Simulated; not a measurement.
**GaGeHO (singlet): one geometry, many settings at a displaced geometry (v1)**

What do other methods and options give for GaGeHO (singlet) at this geometry, and how long do they take?

Method: the settings change from run to run; program: unnamed code, Gaussian basis.

28 further runs of the same task are left out: 3 for a known fault of the program, 10 that didn't finish, 15 set aside as unsound or not needed.

## (1) The geometry

The geometry is a PBE0/def2-TZVP stationary point (not a proven minimum) with its atoms shifted at random (size 0.040 Å). No spin-orbit coupling is included. The filled d shell of Ga, Ge may be among the frozen orbitals whatever the setting's name suggests; the logs give the count.

4 atoms, charge 0, spin multiplicity 1.

Atoms are counted from 1 here; the program's logs count them from 0.

Bond lengths: Ga1–H4 1.787 Å, Ge2–O3 1.694 Å.

## (2) BCCD(T) on RHF/cc-pVDZ

in.yaml reads:

```yaml
crystal:
  periodic: [false, false, false]
  atoms:
    - {symbol: Ga, position_ang: [-0.004000, 0.062148, 1.699762]}
    - {symbol: Ge, position_ang: [-0.004833, -0.192966, -1.064562]}
    - {symbol: O, position_ang: [0.043131, 0.524484, -2.598926]}
    - {symbol: H, position_ang: [-0.059646, 1.282261, 0.395451]}
basis:
  gaussian: {orbitals: cc-pVDZ}
magnetization: {spin_polarized: false}
correlation: {method: bccd_t, electrons: outside_noble_gas}
accuracy: high
```

Launch:

```
> dft run in.yaml --threads 1 --pin off --events-out ev --progress --plain --max-ram 2393MiB
```

The log of the run (excerpt; [...] marks lines left out):

```text
Functional definition: HF
  name "HF"
  cite "Fock, Z. Phys. 61, 126 (1930) doi:10.1007/BF01340294"
  parent pbe
[...]
1517 factors; integrals over basis functions are off by at most 4.5e-9 eV
[...]
mean field -110857.38887572 eV, -4073.9338993459 hartree, gradient 5.2e-8 eV, S^2 0.000000; 0 other end points of the search recorded, 0 dependent functions left out; unrestricted orbitals would lower it
29 core orbitals not correlated: weight in the atoms' cores, before any rotation towards them, 0.993 or more for the frozen orbitals, at most 0.007 for the correlated occupied ones
reference -110857.38887572 eV, -4073.9338993459 hartree; 7, 7 occupied and 37, 37 virtual orbitals, 1517 factors
second order -9.47741913 eV of doubles, -0.00000000 eV of singles
cycle   1  -8.82967868 eV  change    6.5e-1 eV  update   2.1e-1
[...]
cycle  30  -9.76914153 eV  change   -1.2e-9 eV  update   1.3e-9
perturbative correction -0.60711493 eV, -0.0223110620 hartree
Total energy: -110867.76513218 eV, -4074.3152197373 hartree
```

Run time: 12 s. Hardware: 1 thread of Arm Neoverse N1, shared host; peak memory 0.25 GiB.

From the report: correlation -10.3763 eV; largest double amplitude 0.06.

## (3) BCCD on RHF/cc-pVDZ

Edit in.yaml of step 2 so:

```diff
@@ -10,3 +10,4 @@
 magnetization: {spin_polarized: false}
-correlation: {method: bccd_t, electrons: outside_noble_gas}
-accuracy: high
+correlation: {method: bccd, electrons: outside_noble_gas}
+scf: {lower_state_search: light}
+output: {forces: true}
```

The command is unchanged.

The log of the run (excerpt; [...] marks lines left out):

```text
Functional definition: HF
  name "HF"
  cite "Fock, Z. Phys. 61, 126 (1930) doi:10.1007/BF01340294"
  parent pbe
[...]
820 factors; integrals over basis functions are off by at most 1.2e-3 eV
[...]
mean field -110857.38856606 eV, -4073.9338879660 hartree, gradient 3.3e-6 eV, S^2 0.000000; 0 other end points of the search recorded, 0 dependent functions left out; unrestricted orbitals would lower it
29 core orbitals not correlated: weight in the atoms' cores, before any rotation towards them, 0.993 or more for the frozen orbitals, at most 0.007 for the correlated occupied ones
reference -110857.38856606 eV, -4073.9338879660 hartree; 7, 7 occupied and 37, 37 virtual orbitals, 820 factors
second order -9.47739264 eV of doubles, -0.00000000 eV of singles
cycle   1  -8.82967150 eV  change    6.5e-1 eV  update   2.1e-1
[...]
cycle  16  -9.76913831 eV  change   -9.3e-6 eV  update   3.1e-6
WARN: the results are in doubt because among natural orbitals full CI differs from the method by -0.195 eV
[...]
Total energy: -110867.15770438 eV, -4074.2928971773 hartree
Atom 0 at    -0.004000     0.062148     1.699762 Å, force    -0.007057     0.088357     0.232217 eV/Å
Atom 1 at    -0.004833    -0.192966    -1.064562 Å, force     0.066759     0.770801    -2.225848 eV/Å
Atom 2 at     0.043131     0.524484    -2.598926 Å, force    -0.062864    -0.869889     1.854977 eV/Å
Atom 3 at    -0.059646     1.282261     0.395451 Å, force     0.003162     0.010731     0.138654 eV/Å
Dipole moment:    -0.021107    -0.251969     0.938944 e Å
In doubt: among natural orbitals full CI differs from the method by -0.195 eV
```

It took 12 s on 1 thread of Arm Neoverse N1, shared host.

From the report: correlation -9.7691 eV; largest double amplitude 0.06. Mind the lines of doubt at the end of the log.

## (4) HF/6-31G

Edit in.yaml of step 3 so:

```diff
@@ -8,6 +8,6 @@
 basis:
-  gaussian: {orbitals: cc-pVDZ}
-magnetization: {spin_polarized: false}
-correlation: {method: bccd, electrons: outside_noble_gas}
-scf: {lower_state_search: light}
-output: {forces: true}
+  gaussian: {orbitals: 6-31G}
+magnetization: {spin_polarized: true, initial_magnetization: 0}
+hamiltonian: {xc: hf}
+accuracy: high
+output: {forces: true, orbitals: {seedname: orbitals}}
```

The command is unchanged.

The log of the run (excerpt; [...] marks lines left out):

```text
Functional definition: HF
  name "HF"
  cite "Fock, Z. Phys. 61, 126 (1930) doi:10.1007/BF01340294"
  parent pbe
[...]
1140 factors; integrals over basis functions are off by at most 9.1e-9 eV
[...]
mean field -110840.44691372 eV, -4073.3112937259 hartree, gradient 1.5e-8 eV, S^2 0.627253; 5 other end points of the search recorded, 0 dependent functions left out
[...]
reference -110840.44691372 eV, -4073.3112937259 hartree; 36, 36 occupied and 33, 33 virtual orbitals, 1140 factors
Total energy: -110840.44691372 eV, -4073.3112937259 hartree
Atom 0 at    -0.004000     0.062148     1.699762 Å, force    -0.000507     0.028671     0.575799 eV/Å
Atom 1 at    -0.004833    -0.192966    -1.064562 Å, force    -0.033776    -0.713287     0.614832 eV/Å
Atom 2 at     0.043131     0.524484    -2.598926 Å, force     0.030013     0.634435    -1.040708 eV/Å
Atom 3 at    -0.059646     1.282261     0.395451 Å, force     0.004270     0.050181    -0.149924 eV/Å
Dipole moment:    -0.013743    -0.194647     0.916241 e Å
```

Run time: 30 s. Hardware: 1 thread of Arm Neoverse N1, shared host; peak memory 0.29 GiB.

From the report: ⟨S²⟩ of the determinant 0.627 (pure singlet: 0.00). The determinant is far from a pure spin state, so its energy mixes those of several spin states (harmless only where they are near-degenerate, as at dissociation).

## (5) The runs in one table

 † marks a result that the program doubts.

```csv
level,correlated,functions,energy (eV),time
BCCD(T) on RHF/cc-pVDZ,outside noble gas,73,-110867.7651,12 s
BCCD on RHF/cc-pVDZ †,outside noble gas,73,-110867.1577,12 s
HF/6-31G,,69,-110840.4469,30 s
```

## (6) Outcome

```
quantity                        value
    runs                            3
quickest  BCCD on RHF/cc-pVDZ †, 12 s
 slowest               HF/6-31G, 30 s
```

What this shows: Total energies in different bases, with other cores or another treatment of relativity can't be set against each other. HF/6-31G took 3 times as long as BCCD on RHF/cc-pVDZ †; the jobs differ in more than the method.
